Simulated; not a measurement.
**Sb: response to strain**

Aim: deform Sb (zz strain of +1 %) and compute stress, forces and field gradients with LAPW, PAW and all-electron datasets made for the crystal.

Method: DFT PBEsol, scalar-relativistic.

### Step 1. The starting structure

Symmetry: Pm-3m, No. 221, cubic system. The conventional cell has a = 3.160 Å, b = 3.160 Å, c = 3.160 Å, α = 90.00°, β = 90.00°, γ = 90.00°. Sb (site symmetry m-3m) has 6 Sb at 3.16 Å as nearest neighbours.

Coordinates:

```cif
data_structure
_symmetry_space_group_name_H-M 'P 1'
_symmetry_Int_Tables_number 1
_cell_length_a 3.1600
_cell_length_b 3.1600
_cell_length_c 3.1600
_cell_angle_alpha 90.000
_cell_angle_beta 90.000
_cell_angle_gamma 90.000
_cell_volume 31.55
loop_
_atom_site_label
_atom_site_type_symbol
_atom_site_fract_x
_atom_site_fract_y
_atom_site_fract_z
_atom_site_occupancy
Sb1 Sb 0.00000 0.00000 0.00000 1
```

### Step 2. The deformed structure

Space group Pm-3m before, P4/mmm after.

### Step 3. Full-potential LAPW

The input, input.yaml:

```yaml
crystal:
  lattice:
    - [3.16, 0.0, 0.0]
    - [0.0, 3.16, 0.0]
    - [0.0, 0.0, 3.1916]
  atoms:
    - { symbol: Sb, position: [0.0, 0.0, 0.0] }
kpoints:
  mp_grid: { grid: [12, 12, 12] }
  band_path:
    path:
      - [0.0, 0.0, 0.0]
      - [0.0, 0.5, 0.0]
      - [0.5, 0.5, 0.0]
      - [0.0, 0.0, 0.0]
      - [0.0, 0.0, 0.5]
      - [0.0, 0.5, 0.5]
      - [0.5, 0.5, 0.5]
      - [0.0, 0.0, 0.5]
      - [0.0, 0.5, 0.0]
    npoints: 5
scf:
  occupations: { method: fermi_dirac, width: 0.08 }
hamiltonian:
  xc: pbesol
  pseudopotentials: { kind: all_electron, lapw: { basis_error: 0.001 } }
output:
  forces: true
  stress: true
  eigenvalues: true
```

Started as:

```console
> dft run input.yaml --threads 1 --pin off --max-ram 3072MiB --backend cpu --events-out ev --progress --plain --runs-dir out
```

Output, cut to the lines that bear on the results:

```text
LAPW: plane waves up to 6.955 Å⁻¹, error target 1.0e-3 eV per atom; small_component_spin mean_spin; Sb in spheres of 1.580 Å, 23 of its electrons in bands, Dirac shells []
[...]
Pseudopotentials: kind: all_electron
Pseudopotential: Sb, LAPW, valence charge 23, Koelling and Harmon's equation, gaussian nucleus
Functional definition: PBEsol
[...]
Crystal: 1 atoms, lattice volume = 31.870 Å³
Basis set: ecut = 184.2907372124886 eV, 179 PW (Γ), exchange–correlation at level 2
Bands: 16, of which v1, the nominal top of the filled ones, is band 12 counted from 1 (11 counted from 0)
Symmetry: 16 space group operations
Space group: P4/mmm (ITA 123), of the structure as read, at distance tolerance 3.2e-5 Å
k-points: 196 of 1728
[...]
SCF iter   1: F=—  HF=-176291.727778 eV  |F-HF|=—  |Δ(HF+E_count)|=         —  Δρ=7.98e-3  dr2=1.31e-2  ethr=5.69e-5  ⟨swp⟩=3.3  Hψ=22113  notcnv=0
[...]
SCF iter   7: F=-176291.723972 eV  HF=-176291.723972 eV  |F-HF|=6.40e-10  |Δ(HF+E_count)|=   1.03e-7  Δρ=4.12e-7  dr2=6.04e-11  ethr=1.38e-11  ⟨swp⟩=3.0  Hψ=9206  notcnv=0
[...]
NSCF: frozen V_eff on 41 k-points
SCF converged after 7 iterations
Free energy (F): -176291.723972 eV
[...]
E sigma→0 (E₀):  -176291.716139 eV
Entropy (-TS):   -0.015666 eV (-15.666 meV/atom)
Fermi energy:    11.394582 eV
[...]
--- Forces (eV/Å), atoms counted from 1 ---
  atom   1  Sb    -0.00000000    -0.00000000    -0.00000000
[...]
--- Stress (GPa, compression-positive) ---
       -4.828469       0.000000       0.000000
        0.000000      -4.828469       0.000000
        0.000000       0.000000      -5.315201
  P = ⅓ Tr σ = -4.9907 GPa (-49.907 kbar)
--- Band table (eV; the first three rows and the last of 196) ---
  k-point 0: bands = ["-132.6678", "-85.6904", "-85.6904", "-85.6892", "-17.6919", "-17.6824", "-17.5463", "-17.5463", "-17.5461", "-0.5762", "14.2544", "14.5136", "14.5136", "18.3013", "18.4572", "19.1008"]
[...]
```

It took 8.4 s on 1 thread of Intel Xeon 6975P-C (Granite Rapids), shared host; peak memory 0.36 GiB.

This run gives: pressure -4.99 GPa; no gap.

### Step 4. Frozen-core PAW

The input, input.yaml:

```yaml
crystal:
  lattice:
    - [3.16, 0.0, 0.0]
    - [0.0, 3.16, 0.0]
    - [0.0, 0.0, 3.1916]
  atoms:
    - { symbol: Sb, position: [0.0, 0.0, 0.0] }
kpoints:
  mp_grid: { grid: [12, 12, 12] }
scf:
  occupations: { method: fermi_dirac, width: 0.08 }
hamiltonian:
  xc: pbesol
  pseudopotentials: { kind: paw }
output:
  forces: true
  stress: true
  eigenvalues: true
  efg: { contact_densities: true }
```

Started as:

```console
> dft run input.yaml --threads 1 --pin off --max-ram 3072MiB --backend cpu --events-out ev --progress --plain --runs-dir out
```

Output, cut to the lines that bear on the results:

```text
Sb: output.efg is read without spin–orbit coupling, which moves field gradients at and beside such atoms by some per cent and up to a factor of two; PAW files take it under magnetization.noncollinear and magnetization.spin_orbit
[...]
Pseudopotentials: kind: paw
Pseudopotential: Sb, paw, valence charge 15, recommended cutoff 420 eV (normal)
Functional definition: PBEsol
[...]
Crystal: 1 atoms, lattice volume = 31.870 Å³
Basis set: ecut = 420 eV, 619 PW (Γ), exchange–correlation on 48×48×48 points (8 copies of the dense FFT grid, shifted against one another)
Bands: 12, of which v1, the nominal top of the filled ones, is band 8 counted from 1 (7 counted from 0)
Symmetry: 16 space group operations
Space group: P4/mmm (ITA 123), of the structure as read, at distance tolerance 3.2e-5 Å
k-points: 196 of 1728
[...]
SCF converged after 6 iterations
Free energy (F): -6407.996324 eV
[...]
E sigma→0 (E₀):  -6407.988491 eV
Entropy (-TS):   -0.015665 eV (-15.665 meV/atom)
Fermi energy:    8.894554 eV
[...]
--- Forces (eV/Å), atoms counted from 1 ---
  atom   1  Sb     0.00000000     0.00000000    -0.00000000
[...]
--- Stress (GPa, compression-positive) ---
       -4.840083       0.000000       0.000000
        0.000000      -4.840083       0.000000
        0.000000       0.000000      -5.327655
  P = ⅓ Tr σ = -5.0026 GPa (-50.026 kbar)
--- PAW observables at the nuclei: V_zz in 10²¹ V/m², potentials from the cell's mean, atoms counted from 1 ---
  atom   1  Sb V_zz =    -0.276701   η = 0.0000   by run symmetry: allowed
            electrostatic potential = -8408.548672 V   contact ρ = 1348199.906793 e/Å³
--- Band table (eV; the first three rows and the last of 196) ---
  k-point 0: bands = ["-20.1934", "-20.1837", "-20.0479", "-20.0479", "-20.0478", "-3.0765", "11.7561", "12.0152", "12.0152", "15.7962", "15.9519", "16.5906"]
[...]
```

Run time: 3.4 s. Hardware: 1 thread of Intel Xeon 6975P-C (Granite Rapids), shared host; peak memory 0.4 GiB.

In short: pressure -5.00 GPa; no gap; Vzz Sb -0.28 (η = 0.00) (10²¹ V/m²).

### Step 5. All-electron PAW on datasets made for the crystal

Changes to input.yaml since step 4:

```diff
@@ -13,3 +13,3 @@
   xc: pbesol
-  pseudopotentials: { kind: paw }
+  pseudopotentials: { kind: all_electron, datasets: crystal }
 output:
```

Started as:

```console
> dft run input.yaml --threads 1 --pin off --max-ram 3072MiB --backend cpu --events-out ev --progress --plain --runs-dir out
```

Output, cut to the lines that bear on the results:

```text
[...]
Sb: output.efg is read without spin–orbit coupling, which moves field gradients at and beside such atoms by some per cent and up to a factor of two; PAW files take it under magnetization.noncollinear and magnetization.spin_orbit
[...]
Pseudopotentials: kind: all_electron
Pseudopotential: Sb, paw, valence charge 15, recommended cutoff 140 eV (normal), Koelling and Harmon's equation, gaussian nucleus
Functional definition: PBEsol
[...]
Crystal: 1 atoms, lattice volume = 31.870 Å³
Basis set: ecut = 140 eV, 123 PW (Γ), exchange–correlation on 30×30×30 points (8 copies of the dense FFT grid, shifted against one another)
Bands: 7, of which v1, the nominal top of the filled ones, is band 3 counted from 1 (2 counted from 0)
Symmetry: 16 space group operations
Space group: P4/mmm (ITA 123), of the structure as read, at distance tolerance 3.2e-5 Å
k-points: 196 of 1728
[...]
Fermi energy:    11.394637 eV
[...]
  The terms above E_closure are by the made datasets' own strengths, without shells solved beside the bands.
--- Forces (eV/Å), atoms counted from 1 ---
  atom   1  Sb     0.00000000     0.00000000     0.00000000
[...]
--- Stress (GPa, compression-positive) ---
       -4.830416       0.000000       0.000000
        0.000000      -4.830416       0.000000
        0.000000       0.000000      -5.317271
  P = ⅓ Tr σ = -4.9927 GPa (-49.927 kbar)
  It holds what live shells' own plane waves past their cutoff add
--- PAW observables at the nuclei: V_zz in 10²¹ V/m², potentials from the cell's mean, atoms counted from 1 ---
  atom   1  Sb V_zz =    -0.267440   η = 0.0000   by run symmetry: allowed
            electrostatic potential = -8406.608276 V   contact ρ = 1348071.964182 e/Å³
--- Band table (eV; the first three rows and the last of 196) ---
  k-point 0: bands = ["-0.5761", "14.2545", "14.5136", "14.5136", "18.3012"]
[...]
```

It took 3.3 s on 1 thread of Intel Xeon 6975P-C (Granite Rapids), shared host; peak memory 0.38 GiB.

In short: pressure -4.99 GPa; no gap; Vzz Sb -0.27 (η = 0.00) (10²¹ V/m²).

### Step 6. Side by side

Stress (GPa, compression positive):

```csv
method,xx,yy,zz,yz,xz,xy
LAPW,-4.83,-4.83,-5.32,0.00,0.00,0.00
PAW,-4.84,-4.84,-5.33,0.00,0.00,0.00
crystal datasets,-4.83,-4.83,-5.32,0.00,0.00,0.00
```

| method | pressure (GPa) | Vzz Sb (10²¹ V/m²) | SCF cycles, all passes |
| --- | --- | --- | --- |
| LAPW | -4.99 | – | 7 |
| PAW | -5.00 | -0.28 | 6 |
| crystal datasets | -4.99 | -0.27 | 6 |

### Step 7. Outcome

```
                                 quantity                                              value
                                 pressure  LAPW -4.99, PAW -5.00, crystal datasets -4.99 GPa
largest shear or deviatoric stress (LAPW)                                           0.32 GPa
```

In words: The largest part of the stress beyond the pressure is 0.32 GPa in size, in the zz component. No run of the undeformed cell stands beside it, so the pressure holds what the given cell had before the change. PAW: stress within 0.01 GPa of LAPW. Crystal datasets: stress within 0.01 GPa of LAPW. Spin-orbit coupling is left out, though the cell holds Sb; in elements this heavy it can shift bands and gaps by tenths of an eV.
